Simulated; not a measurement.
# TaTi3 (Fm-3m): notebook

One crystal, TaTi3, is run at these levels: PBEsol; tasks: phonons, elastic constants.

All numbers are computed with an electronic-structure code; they aren't measurements. Logs are shortened: lines on timing, memory, paths and dates and some standing lists are left out, and cuts for length are marked.

**1. The structure**

The structure is cubic, space group Fm-3m (No. 225). The conventional cell has a = 6.533 Å, b = 6.533 Å, c = 6.533 Å, α = 90.00°, β = 90.00°, γ = 90.00°. Around Ta (site symmetry m-3m) lie 8 Ti at 2.83 Å. Around Ti (site symmetry m-3m) lie 8 Ti at 2.83 Å. Around Ti (site symmetry -43m) lie 4 Ti at 2.83 Å and 4 Ta at 2.83 Å.

The cell comes from a database or a generator and needn't be the stable form of this composition.

**2. Phonons, PBEsol**

input.yaml

```yaml
crystal:
  lattice:
    - [0.0, 3.266528, 3.266528]
    - [3.266528, 0.0, 3.266528]
    - [3.266528, 3.266528, 0.0]
  atoms:
    - { symbol: Ta, position: [0.0, 0.0, 0.0] }
    - { symbol: Ti, position: [0.5, 0.5, 0.5] }
    - { symbol: Ti, position: [0.75, 0.75, 0.75] }
    - { symbol: Ti, position: [0.25, 0.25, 0.25] }
hamiltonian:
  xc: pbesol
  pseudopotentials: { kind: paw }
kpoints:
  mp_grid: { grid: [6, 6, 6] }
scf:
  occupations: { method: fermi_dirac, width: 0.05 }
phonons:
  method: dfpt
```

Potentials or basis: built-in PAW.

The run is started by

```bash
$ dft run input.yaml --threads 2 --pin off --max-ram 5632MiB --backend cpu --events-out ev --progress --plain --runs-dir out
```

The log of the run:

```text
Warning: RAYON_NUM_THREADS=2 ignored (pool sized by the plan → 2); use --threads N
zone centre: on kpoints.mp_grid the ground state, and the responses unless they are solved on pairs of k-points, stand on 30 of the mesh's 216 k-points, reduced under 8 symmetry operations, with k and −k counted as one. Each operation leaves every solved displacement unchanged or reverses it
Engine: dft, aarch64-unknown-linux-gnu
Pseudopotentials: kind: paw
Pseudopotential: Ta, paw, valence charge 13, recommended cutoff 420 eV (normal), Ta.paw
Pseudopotential: Ti, paw, valence charge 12, recommended cutoff 420 eV (normal), Ti.paw
Functional definition: PBEsol
  exchange = pbesol_x
  correlation = pbesol_c
Crystal: 4 atoms, lattice volume = 69.709 Å³
Basis set: ecut = 420 eV, 1363 PW (Γ), exchange–correlation on 64×64×64 points (8 copies of the dense FFT grid, shifted against one another)
Bands: 30, of which v1, the nominal top of the filled ones, is band 25 counted from 1 (24 counted from 0)
Symmetry: 48 space group operations
k-points: 30 of 216 (irreducible under 8 space group operations, time reversal used)
Non-local potential: Ta, projectors of the file, l = 0: 3, l = 1: 2, l = 2: 2, l = 3: 1
Non-local potential: Ti, projectors of the file, l = 0: 3, l = 1: 2, l = 2: 3, l = 3: 1
PAW form: soft (Blöchl's): semilocal exchange-correlation on the pseudo side does not see the compensation charge
PAW frozen core: Ta, regenerated for the run's functional, and the local potential with it (the file was generated under x = pbe(κ = 0.804, μ = 0.2195149727645171), c = pbe(β = 0.06672455060314922))
PAW frozen core: Ti, regenerated for the run's functional, and the local potential with it (the file was generated under x = pbe(κ = 0.804, μ = 0.2195149727645171), c = pbe(β = 0.06672455060314922))
PAW one-centre angular grid: Ta, 590 points (default); XC on 64 Gauss nodes
PAW one-centre angular grid: Ti, 590 points (default); XC on 64 Gauss nodes
Initial density: superposition of atomic densities (neutral atoms: chi_scale 0, normalization atom), corrected by the library's trained network
Initial wavefunctions: pseudopotential atomic-orbital guess
Functional: x = pbesol(κ = 0.804, μ = 0.12345679012345678), c = pbesol(β = 0.046)
SCF iter   1: F=—  HF=-17227.837772 eV  |F-HF|=—  |Δ(HF+E_count)|=         —  Δρ=1.12e-2  dr2=1.64e-1  ethr=1.77e-3  ⟨swp⟩=4.1  Hψ=3511  notcnv=0
preconditioner: auto → Kerker (q_TF=auto, 2.573 Å⁻¹)  [metal: Δε(μ)=0.021 eV  Ē_g=2.794 eV  σ=0.050 eV  W_gap=0.11  n_scr=14 (ndim 8)  ℏωp=18.3 eV  f_vac=0.000  D(μ)=8.86/eV (n_scr^D=136)]
SCF iter   2: F=—  HF=-17227.825811 eV  |F-HF|=—  |Δ(HF+E_count)|=   1.20e-2  Δρ=4.49e-3  dr2=2.61e-2  ethr=3.34e-4  ⟨swp⟩=2.0  Hψ=1255  notcnv=0
SCF iter   3: F=—  HF=-17227.823868 eV  |F-HF|=—  |Δ(HF+E_count)|=   1.94e-3  Δρ=5.96e-4  dr2=9.91e-5  ethr=5.32e-5  ⟨swp⟩=2.0  Hψ=1147  notcnv=0
SCF iter   4: F=—  HF=-17227.823892 eV  |F-HF|=—  |Δ(HF+E_count)|=   2.35e-5  Δρ=1.96e-4  dr2=1.76e-5  ethr=2.02e-7  ⟨swp⟩=2.2  Hψ=1327  notcnv=0
SCF iter   5: F=—  HF=-17227.823896 eV  |F-HF|=—  |Δ(HF+E_count)|=   4.67e-6  Δρ=3.34e-5  dr2=6.09e-7  ethr=3.60e-8  ⟨swp⟩=2.0  Hψ=1081  notcnv=0
SCF iter   6: F=—  HF=-17227.823896 eV  |F-HF|=—  |Δ(HF+E_count)|=   1.83e-7  Δρ=9.75e-6  dr2=7.77e-8  ethr=1.24e-9  ⟨swp⟩=2.2  Hψ=1219  notcnv=0
SCF iter   7: F=—  HF=-17227.823896 eV  |F-HF|=—  |Δ(HF+E_count)|=   5.22e-9  Δρ=1.73e-6  dr2=3.83e-9  ethr=1.59e-10  ⟨swp⟩=2.0  Hψ=1047  notcnv=0
SCF iter   8: F=—  HF=-17227.823896 eV  |F-HF|=—  |Δ(HF+E_count)|=  3.64e-10  Δρ=3.68e-7  dr2=1.96e-10  ethr=7.81e-12  ⟨swp⟩=1.9  Hψ=1039  notcnv=0
SCF iter   9: F=-17227.823896 eV  HF=-17227.823896 eV  |F-HF|=0.00e0  |Δ(HF+E_count)|=  2.91e-11  Δρ=7.96e-8  dr2=5.22e-12  ethr=1.00e-12  ⟨swp⟩=4.6  Hψ=3965  notcnv=0
SCF 1 converged in 9 iterations: F = -17227.823896 eV  dr2 = 5.22e-12
DFPT response loops at Γ: preconditioner auto → Kerker (q_TF=auto, 2.573 Å⁻¹) (partly filled bands, converged f_vac=0.000); β = 1.00, the filter's whole step (`scf.mixing.beta` (0.50) is not read by the response loops under this deck's `scf.mixing.preconditioner`; to damp them name `kerker` or `kerker_dos`, under which they read `scf.mixing.beta`, and type it under 1.00, their step now; both keys bind the ground state too); Broyden in place of MSR1
SCF converged after 9 iterations
Free energy (F): -17227.823896 eV
Harris-Foulkes:  -17227.823896 eV  (|F-HF|=0.00e0)
Internal energy: -17227.751928 eV  (E = F + TS)
E sigma→0 (E₀):  -17227.787912 eV
Entropy (-TS):   -0.071969 eV (-17.992 meV/atom)
Fermi energy:    14.514952 eV
--- Per-component energies (eV) ---
  E_band       = -574.375036
  E_kinetic    = 1182.732608
  E_local      = -2976.442719  (includes V_loc(G=0)·N_el)
  E_nonlocal   = 45.675945
  E_hartree    = 1183.807999
  E_xc         = -506.496717
  E_vxc        = -567.593874  (∫ρ·V_xc dr)
  E_paw        = -11339.822144  (= ΣΔE_a)
  E_vpaw       = -626.363415  (= ΣTr[D̂ρ^β])
  E_aug_tail   = 0.000468  (compensation charges beyond the density's cutoff)
  E_ewald      = -4817.839168
  E_core_change = 0.631799  (= ΣΔE_core)
  E_smearing   = -0.071969  (= −TS)
  E_closure    = 0.000000  (closes the sum)
  Σ components = -17227.823896   (vs F -17227.823896, Δ=0.00e0)
--- Band table (eV; the first three rows and the last of 30) ---
  k-point 0: bands = ["-52.5762", "-41.8037", "-41.5067", "-41.4999", "-19.1524", "-19.1524", "-19.1524", "-18.2265", "-18.2265", "-18.2265", "-17.9603", "-17.9603", "-17.9603", "-17.7385", "-17.7385", "-17.7385", "8.0063", "11.9383", "11.9383", "13.4082", "13.4082", "13.4082", "14.0055", "14.0055", "14.0055", "15.4386", "15.4386", "15.4386", "17.2910", "17.2910"]
  k-point 1: bands = ["-52.5762", "-41.7996", "-41.5091", "-41.5020", "-19.1574", "-19.1574", "-19.1553", "-18.2385", "-18.2385", "-18.2328", "-17.9354", "-17.9354", "-17.8955", "-17.7964", "-17.7461", "-17.7461", "8.3831", "12.1482", "12.1482", "13.1330", "13.4363", "13.4363", "13.7317", "14.0376", "14.0376", "15.2862", "15.2862", "15.7826", "17.2237", "17.2237"]
  k-point 2: bands = ["-52.5760", "-41.7910", "-41.5135", "-41.5069", "-19.1673", "-19.1673", "-19.1559", "-18.2592", "-18.2592", "-18.2216", "-17.8850", "-17.8814", "-17.8814", "-17.8217", "-17.7690", "-17.7690", "9.4115", "12.5243", "12.6903", "12.6903", "13.1856", "13.5991", "13.5991", "13.9871", "13.9871", "14.8146", "14.8146", "15.6080", "16.7744", "17.1936"]
  k-point 29: bands = ["-52.5758", "-41.7806", "-41.5186", "-41.5131", "-19.2034", "-19.1928", "-19.1469", "-18.3054", "-18.2290", "-18.1784", "-17.9122", "-17.8442", "-17.8374", "-17.8200", "-17.7896", "-17.7765", "11.3198", "11.6506", "11.7320", "11.9887", "13.9927", "14.0907", "14.1239", "14.3201", "14.8521", "14.9141", "14.9568", "15.0563", "16.3412", "16.3700"]
--- Phonons (Γ-DFPT): 3 representative perturbations + reference, on 30 of 216 k-points (Σ response iterations 9) ---
  k mesh reduced under 8 symmetry operations, with k and −k counted as one. Each operation leaves every solved displacement unchanged or reverses it
  ASR residual: 6.736e-4 → 0.000e0 eV/Å²; symmetrization residual: 3.333e-6 eV/Å²
  ASR residual per site (eV/Å²): 2.17e-4 6.74e-4 4.90e-4 4.90e-4
  Γ frequencies (cm⁻¹): -73.48 -73.48 -73.48 0.00 0.00 0.00 75.94 75.94 75.94 214.17 214.17 214.17
  non-analytic LO–TO correction: not included (Born effective charges unavailable; polar crystals: no LO–TO splitting at Γ)
```

It took 17 s on 2 threads of Arm Neoverse V2, shared host; peak memory 0.57 GiB.

What came out:

| Quantity | Value |
| --- | --- |
| Free energy | -17227.8239 eV |
| Band gap on the k mesh | none (metal or under the smearing width) |
| Highest phonon frequency at Γ | 214 cm⁻¹ |
| Most unstable mode | 73i cm⁻¹ |

Phonon frequencies in cm⁻¹ (negative: imaginary):
| q point | frequencies |
| --- | --- |
| (0.000, 0.000, 0.000) | -73 -73 -73 0 0 0 76 76 76 214 214 214 |

Caveat: some modes are imaginary; the PAW data sets come from PBE, with cores solved anew for the run's functional, which leaves a small shift of forces and pressure. The run has no spin-orbit coupling, so splittings on Ta are missing.

**3. Elastic constants, PBEsol**

input.yaml, as its differences from that of step 2:

```diff
@@ -17,3 +17,7 @@
   occupations: { method: fermi_dirac, width: 0.05 }
-phonons:
-  method: dfpt
+output:
+  forces: true
+  stress: true
+elastic:
+  mode: clamped_ion
+  stencil: two_point
```

Potentials or basis: built-in PAW.

The run is started by

```bash
$ dft run input.yaml --threads 2 --pin off --max-ram 5632MiB --backend cpu --events-out ev --progress --plain --runs-dir out
```

The log of the run:

```text
Warning: RAYON_NUM_THREADS=2 ignored (pool sized by the plan → 2); use --threads N
[... 7 set-up lines as earlier in the session ...]
Crystal: 4 atoms, lattice volume = 69.709 Å³
Basis set: ecut = 420 eV, 1363 PW (Γ), exchange–correlation on 64×64×64 points (8 copies of the dense FFT grid, shifted against one another)
Bands: 30, of which v1, the nominal top of the filled ones, is band 25 counted from 1 (24 counted from 0)
[... 1 set-up line as earlier in the session ...]
Space group: Fm-3m (ITA 225), of the structure as read, at distance tolerance 4.1e-5 Å
k-points: 16 of 216
[... 10 set-up lines as earlier in the session ...]
[... 81 lines left out ...]
  E_closure    = 0.000000  (closes the sum)
  Σ components = -17227.823896   (vs F -17227.823896, Δ=0.00e0)
--- Forces (eV/Å), atoms counted from 1 ---
  atom   1  Ta    -0.00000000     0.00000000     0.00000000
  atom   2  Ti     0.00000000     0.00000000     0.00000000
  atom   3  Ti    -0.00000000    -0.00000000     0.00000000
  atom   4  Ti    -0.00000000     0.00000000    -0.00000000
  max |Σ_I F_I| component: 6.94e-18 eV/Å
--- Stress (GPa, compression-positive) ---
       -4.988503       0.000000      -0.000000
       -0.000000      -4.988503      -0.000000
       -0.000000       0.000000      -4.988503
  P = ⅓ Tr σ = -4.9885 GPa (-49.885 kbar)
--- Band table (eV; the first three rows and the last of 16) ---
  k-point 0: bands = ["-52.5762", "-41.8037", "-41.5067", "-41.4999", "-19.1524", "-19.1524", "-19.1524", "-18.2265", "-18.2265", "-18.2265", "-17.9603", "-17.9603", "-17.9603", "-17.7385", "-17.7385", "-17.7385", "8.0063", "11.9383", "11.9383", "13.4082", "13.4082", "13.4082", "14.0055", "14.0055", "14.0055", "15.4386", "15.4386", "15.4386", "17.2910", "17.2910"]
  k-point 1: bands = ["-52.5762", "-41.7996", "-41.5091", "-41.5020", "-19.1574", "-19.1574", "-19.1553", "-18.2385", "-18.2385", "-18.2328", "-17.9354", "-17.9354", "-17.8955", "-17.7964", "-17.7461", "-17.7461", "8.3831", "12.1482", "12.1482", "13.1330", "13.4363", "13.4363", "13.7317", "14.0376", "14.0376", "15.2862", "15.2862", "15.7826", "17.2237", "17.2237"]
  k-point 2: bands = ["-52.5760", "-41.7910", "-41.5135", "-41.5069", "-19.1673", "-19.1673", "-19.1559", "-18.2592", "-18.2592", "-18.2216", "-17.8850", "-17.8814", "-17.8814", "-17.8217", "-17.7690", "-17.7690", "9.4115", "12.5243", "12.6903", "12.6903", "13.1856", "13.5991", "13.5991", "13.9871", "13.9871", "14.8146", "14.8146", "15.6080", "16.7744", "17.1936"]
  k-point 15: bands = ["-52.5758", "-41.7806", "-41.5186", "-41.5131", "-19.2034", "-19.1928", "-19.1469", "-18.3054", "-18.2290", "-18.1784", "-17.9122", "-17.8442", "-17.8374", "-17.8200", "-17.7896", "-17.7765", "11.3198", "11.6506", "11.7320", "11.9887", "13.9927", "14.0907", "14.1239", "14.3201", "14.8521", "14.9141", "14.9568", "15.0563", "16.3413", "16.3700"]
--- Elastic constants: 2 strain directions × 2 members + reference (group order 48) ---
  dense FFT box of the reference and of every strained cell: 32×32×32
  strains applied: 11, 23; error gains: componentwise 1.00 (the most a stress slope's error grows in a printed constant), spectral 1.73 (1 for all six strains in a standard setting)
  C = ∂σ_k/∂η_j (tension-positive GPa; Voigt order 11 22 33 23 13 12):
       118.715    115.621    115.621     -0.000     -0.000      0.000
       115.621    118.715    115.621      0.000      0.000     -0.000
       115.621    115.621    118.715     -0.000      0.000      0.000
         0.000     -0.000     -0.000     28.045     -0.000     -0.000
         0.000     -0.000     -0.000      0.000     28.045      0.000
        -0.000      0.000      0.000     -0.000     -0.000     28.045
  reference stress σ⁰ (GPa):      4.989      4.989      4.989     -0.000      0.000     -0.000
  C* (energy form; C + prestress term) asymmetry max|C*_kj − C*_jk| = 1.421e-14 GPa — a small one proves nothing (zero by symmetry where the batch's group is 432, −43m or m−3m); a large one is finite-difference/SCF noise where every solve meets its electron count
  moduli (Voigt/Reuss/Hill, GPa): K = 116.65/116.65/116.65   G = 17.45/3.57/10.51   E = 30.61   ν = 0.456
  mechanically stable: yes (min eigenvalue of sym C = 3.09 GPa)
  strain η (Voigt 11):  stress-route row diagonal C_11 = 118.72 GPa, energy-path curvature d²(F+E_count+ΔE)/dδ²/Ω₀ = 118.61 GPa
         δ    σ_11 (GPa)             F (eV)   n_scf  n_hpsi   n_pw
    -2.000e-3       4.7504      -17227.8281424       8   15451   1376
     2.000e-3       5.2252      -17227.8194578       6   12341   1380
  strain η (Voigt 23):  stress-route row diagonal C_44 = 28.04 GPa, energy-path curvature d²(F+E_count+ΔE)/dδ²/Ω₀ = 25.51 GPa
         δ    σ_23 (GPa)             F (eV)   n_scf  n_hpsi   n_pw
    -2.000e-3      -0.0561      -17227.8238818       7   23851   1380
     2.000e-3       0.0561      -17227.8238818       6   19906   1380
```

elastic.tsv:

```text
# convention: tension-positive GPa; Voigt order 11 22 33 23 13 12; engineering shear strains; stresses and constants hold the Pulay correction, whose part of sigma0, of c and of each member's stress the lines and columns named pulay_correction_..._gpa give (of c_energy it is that of c and, on the columns of strains 1 to 3, that of sigma0; of a layer's constants it is that of c in the plane, times a tenth of its plane spacing in ang); where a line pulay_correction_withheld stands none holds it
[... 15 lines left out ...]
6	-2.2296723432e-29	2.3874445415e-29	7.8886090522e-31	-3.1554436209e-30	-3.8377708270e-47	2.8044541737e1	-4.0531945703e-17	-4.0531945703e-17	-4.0531945703e-17	-3.1554436209e-30	-3.8377708270e-47	2.8044541737e1	-1.5632754866e-35	7.8600525065e-34	-3.8518598888e-34	3.0092655381e-36	9.0277966143e-36	-2.3088167843e-2
```

elastic_members.tsv:

```text
# convention: tension-positive GPa; Voigt order 11 22 33 23 13 12; engineering shear strains; stresses and constants hold the Pulay correction, whose part of sigma0, of c and of each member's stress the lines and columns named pulay_correction_..._gpa give (of c_energy it is that of c and, on the columns of strains 1 to 3, that of sigma0; of a layer's constants it is that of c in the plane, times a tenth of its plane spacing in ang); where a line pulay_correction_withheld stands none holds it
[... 17 lines left out ...]
3	2.0000000000e-3	4.9885666933e0	4.9886528141e0	4.9886528141e0	5.6089113577e-2	-2.7793334197e-16	2.0845000647e-16	-1.7227823882e4	-1.7227787905e4	6	19906	1380	nan	nan	0.0000000000e0	-1.9991134764e-2	-1.9929622026e-2	-1.9929622026e-2	-4.6176557837e-5	-1.0602315596e-21	-1.3252894495e-21	1.2856595642e-5	0.0000000000e0
```

It took 13 s on 2 threads of Arm Neoverse V2, shared host; peak memory 0.41 GiB.

What came out:

- Free energy: -17227.8239 eV
- Pressure: -5.0 GPa
- Band gap on the k mesh: none (metal or under the smearing width)
- Clamped-ion elastic constants C11, C12, C44: 119, 116, 28 GPa
- Voigt bulk modulus: 117 GPa

Levels at points of the mesh, in eV from the Fermi level:
| k point | band 20 | band 21 | band 22 | band 23 | band 24 | band 25 | band 26 | band 27 | band 28 | band 29 |
| --- | --- | --- | --- | --- | --- | --- | --- | --- | --- | --- |
| (0.00, 0.00, 0.00) | -1.11 | -1.11 | -1.11 | -0.51 | -0.51 | -0.51 | 0.92 | 0.92 | 0.92 | 2.78 |
| (0.00, 0.00, -0.50) | -1.36 | -0.86 | -0.86 | -0.78 | -0.52 | -0.52 | -0.33 | -0.15 | -0.15 | 2.72 |
| (0.00, -0.50, -0.50) | -2.55 | -0.70 | -0.70 | -0.40 | 0.00 | 1.17 | 1.17 | 1.21 | 1.21 | 1.40 |

Elastic tensor in Voigt notation (GPa, ions clamped, in the Cartesian axes of the cell as first typed):
```
119 116 116   0   0   0
116 119 116   0   0   0
116 116 119   0   0   0
  0   0   0  28   0   0
  0   0   0   0  28   0
  0   0   0   0   0  28
```

Caveat: the cell is more than 3 GPa from zero pressure, which shifts response properties; elastic constants of metals need much finer meshes, so these are rough; the PAW data sets come from PBE, with cores solved anew for the run's functional, which leaves a small shift of forces and pressure. The run has no spin-orbit coupling, so splittings on Ta are missing.
